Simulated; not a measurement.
# SiS2: structure types compared

Which of 2 starting structures gives the lowest energy for SiS2? Each is relaxed alike.

Method: DFT PBE, scalar-relativistic, plane waves, PAW.

1 further run of the same task is left out (it didn't finish).

### 1 Starting point

The structure is tetragonal, space group I-42d (No. 122). Conventional cell: a = 5.420 Å, b = 5.420 Å, c = 8.718 Å, α = 90.00°, β = 90.00°, γ = 90.00°. Around Si (site symmetry -4) lie 4 S at 2.13 Å. S (site symmetry 2) is surrounded by 2 Si at 2.13 Å.

Coordinates:

```cif
data_structure
_symmetry_space_group_name_H-M 'I-42d'
_symmetry_Int_Tables_number 122
_cell_length_a 5.4200
_cell_length_b 5.4200
_cell_length_c 8.7180
_cell_angle_alpha 90.000
_cell_angle_beta 90.000
_cell_angle_gamma 90.000
_cell_volume 256.10
loop_
_atom_site_label
_atom_site_type_symbol
_atom_site_symmetry_multiplicity
_atom_site_Wyckoff_symbol
_atom_site_fract_x
_atom_site_fract_y
_atom_site_fract_z
_atom_site_occupancy
Si1 Si 4 a 0.00000 0.00000 0.00000 1
S1 S 8 d 0.22720 0.25000 0.12500 1
```

This is candidate A: structure reported for this formula (I-42d, No. 122).

### 2 Quick check of gap, pressure and forces (candidate A)

input.yaml reads:

```yaml
crystal:
  lattice:
    - [-2.71, 2.71, 4.359]
    - [2.71, -2.71, 4.359]
    - [2.71, 2.71, -4.359]
  atoms:
    - { symbol: Si, position: [0.0, 0.0, 0.0] }
    - { symbol: Si, position: [0.75, 0.25, 0.5] }
    - { symbol: S, position: [0.375, 0.3522, 0.4772] }
    - { symbol: S, position: [0.6478, 0.125, 0.0228] }
    - { symbol: S, position: [0.875, 0.8978, 0.5228] }
    - { symbol: S, position: [0.1022, 0.625, 0.9772] }
basis:
  ecutwfc: 420
kpoints:
  mp_grid: { grid: [6, 6, 6] }
hamiltonian:
  xc: pbe
scf:
  occupations: { method: gaussian, width: 0.1 }
  lower_state_search: "off"
output:
  forces: true
  stress: true
  eigenvalues: true
```

Launch:

```
$ dft run input.yaml --threads 1 --pin off --max-ram 2560MiB --backend cpu --events-out ev --progress --plain --runs-dir out
```

The log of the run:

```text
Warning: RAYON_NUM_THREADS=1 ignored (pool sized by the plan → 1); use --threads N
Engine: dft, x86_64-unknown-linux-gnu
Pseudopotentials: kind: paw
Pseudopotential: Si, paw, valence charge 4, recommended cutoff 420 eV (normal), Si.paw
Pseudopotential: S, paw, valence charge 6, recommended cutoff 420 eV (normal), S.paw
Functional definition: PBE
  parameter kappa = 0.804
  parameter beta = 0.06672455060314922
  exchange = pbe_x(kappa = kappa, mu = beta*pi^2/3)
  correlation = pbe_c(beta = beta)
Crystal: 6 atoms, lattice volume = 128.052 Å³
Basis set: ecut = 420 eV, 2495 PW (Γ), exchange–correlation on 80×80×80 points (8 copies of the dense FFT grid, shifted against one another)
Bands: 22, of which v1, the nominal top of the filled ones, is band 16 counted from 1 (15 counted from 0)
Symmetry: 8 space group operations
Space group: I-42d (ITA 122), of the structure as read, at distance tolerance 5.0e-5 Å
k-points: 30 of 216 (time reversal used)
Non-local potential: Si, projectors of the file, l = 0: 2, l = 1: 2, l = 2: 2
Non-local potential: S, projectors of the file, l = 0: 2, l = 1: 2, l = 2: 2
PAW form: soft (Blöchl's): semilocal exchange-correlation on the pseudo side does not see the compensation charge
PAW one-centre angular grid: Si, 110 points (default); XC on 64 Gauss nodes
PAW one-centre angular grid: S, 110 points (default); XC on 64 Gauss nodes
Initial density: superposition of atomic densities (neutral atoms: chi_scale 0, normalization atom), corrected by the library's trained network
Initial wavefunctions: pseudopotential atomic-orbital guess
Functional: x = pbe(κ = 0.804, μ = 0.2195149727645171), c = pbe(β = 0.06672455060314922)
SCF iter   1: F=—  HF=-4883.560893 eV  |F-HF|=—  |Δ(HF+E_count)|=         —  Δρ=1.23e-3  dr2=1.11e-3  ethr=1.77e-3  ⟨swp⟩=7.5  Hψ=3984  notcnv=0
preconditioner: auto → none  [insulator: Δε(μ)=2.962 eV  Ē_g=10.106 eV  σ=0.100 eV  W_gap=1.00  n_scr=14 (ndim 8)  ℏωp=18.6 eV  f_vac=0.000  D(μ)=0.00/eV (n_scr^D=0)  ε∞_Penn≈4.4]
SCF iter   2: F=—  HF=-4883.559358 eV  |F-HF|=—  |Δ(HF+E_count)|=   1.54e-3  Δρ=6.69e-4  dr2=4.30e-4  ethr=3.48e-6  ⟨swp⟩=2.2  Hψ=1409  notcnv=0
SCF iter   3: F=—  HF=-4883.559655 eV  |F-HF|=—  |Δ(HF+E_count)|=   2.97e-4  Δρ=2.58e-4  dr2=3.50e-5  ethr=1.35e-6  ⟨swp⟩=2.0  Hψ=938  notcnv=0
automatic band count: iteration 3 solves 21 bands in place of 22: the levels show a gap, and the empty bands left out lie too high to hold charge; the band table lists the bands solved (type scf.n_extra_bands for more)
SCF iter   4: F=—  HF=-4883.559816 eV  |F-HF|=—  |Δ(HF+E_count)|=   1.61e-4  Δρ=7.12e-5  dr2=5.99e-6  ethr=1.09e-7  ⟨swp⟩=2.0  Hψ=1004  notcnv=0
iter 5 did not close the SCF: its close was put off for the readings that it lacked (scf_convergence_deferred on its scf_iter line)
SCF iter   5: F=-4883.559824 eV  HF=-4883.559824 eV  |F-HF|=8.33e-9  |Δ(HF+E_count)|=   8.31e-6  Δρ=8.76e-6  dr2=9.68e-8  ethr=1.87e-8  ⟨swp⟩=2.0  Hψ=946  notcnv=0
SCF iter   6: F=-4883.559824 eV  HF=-4883.559824 eV  |F-HF|=2.27e-11  |Δ(HF+E_count)|=   5.59e-8  Δρ=1.01e-6  dr2=1.32e-9  ethr=3.03e-10  ⟨swp⟩=5.7  Hψ=2993  notcnv=0
SCF 1 converged in 6 iterations: F = -4883.559824 eV  dr2 = 1.32e-9
SCF converged after 6 iterations
Free energy (F): -4883.559824 eV
Harris-Foulkes:  -4883.559824 eV  (|F-HF|=2.27e-11)
Internal energy: -4883.559824 eV  (E = F + TS)
E sigma→0 (E₀):  -4883.559824 eV
Fermi energy:    5.570220 eV
--- Per-component energies (eV) ---
  E_band       = -39.879212
  E_kinetic    = 514.986154
  E_local      = -659.309519  (includes V_loc(G=0)·N_el)
  E_nonlocal   = 164.298818
  E_hartree    = 205.460516
  E_xc         = -500.778131
  E_vxc        = -445.769762  (∫ρ·V_xc dr)
  E_paw        = -3426.939130  (= ΣΔE_a)
  E_vpaw       = -25.005970  (= ΣTr[D̂ρ^β])
  E_aug_tail   = 0.000017  (compensation charges beyond the density's cutoff)
  E_ewald      = -1181.278551
  E_smearing   = -0.000000  (= −TS)
  E_closure    = 0.000000  (closes the sum)
  Σ components = -4883.559824   (vs F -4883.559824, Δ=0.00e0)
--- Forces (eV/Å), atoms counted from 1 ---
  atom   1  Si    -0.00000000     0.00000000    -0.00000000
  atom   2  Si    -0.00000000     0.00000000     0.00000000
  atom   3  S      0.22906167     0.00000000    -0.00000000
  atom   4  S     -0.00000000    -0.22906167    -0.00000000
  atom   5  S     -0.22906167     0.00000000     0.00000000
  atom   6  S     -0.00000000     0.22906167     0.00000000
  max |Σ_I F_I| component: 4.32e-17 eV/Å
--- Stress (GPa, compression-positive) ---
        3.598542       0.000000       0.000000
       -0.000000       3.598542      -0.000000
        0.000000      -0.000000       3.045941
  P = ⅓ Tr σ = 3.4143 GPa (34.143 kbar)
--- Band table (eV; the first three rows and the last of 30) ---
  k-point 0: bands = ["-10.2861", "-7.8326", "-7.8326", "-7.3422", "-4.3291", "-0.8319", "-0.8319", "-0.2272", "-0.0411", "0.6959", "2.1297", "2.5713", "2.5713", "3.6211", "3.6211", "3.9525", "7.0482", "8.2448", "8.3504", "9.7050", "9.7050"]
  k-point 1: bands = ["-10.1384", "-8.0551", "-7.8832", "-7.4305", "-4.0969", "-1.4510", "-0.6952", "0.1328", "0.5155", "0.5955", "2.3868", "2.5813", "2.6032", "3.1895", "3.5381", "3.6684", "7.4139", "8.6394", "8.6861", "9.5267", "9.7372"]
  k-point 2: bands = ["-9.7269", "-8.5507", "-7.9526", "-7.6751", "-3.5490", "-2.1888", "-0.2755", "0.3600", "0.4380", "1.3504", "1.8470", "2.6130", "3.0233", "3.1558", "3.5791", "3.6296", "7.8458", "8.2822", "8.8437", "9.2012", "9.8620"]
  k-point 29: bands = ["-9.1742", "-9.1742", "-7.9357", "-7.9357", "-2.5469", "-2.5469", "0.0187", "0.0187", "1.6838", "1.6838", "2.1083", "2.1083", "2.2205", "2.2205", "3.8241", "3.8241", "7.4799", "7.4799", "7.5422", "7.5422", "10.0205"]
```

It took 3.4 s on 1 thread of Intel Xeon 6975P-C (Granite Rapids), shared host; peak memory 0.4 GiB.

The probe gives pressure 3.4 GPa, largest force 0.23 eV/Å, gap on this mesh 2.96 eV.

(Continued in part 2 of 4.)
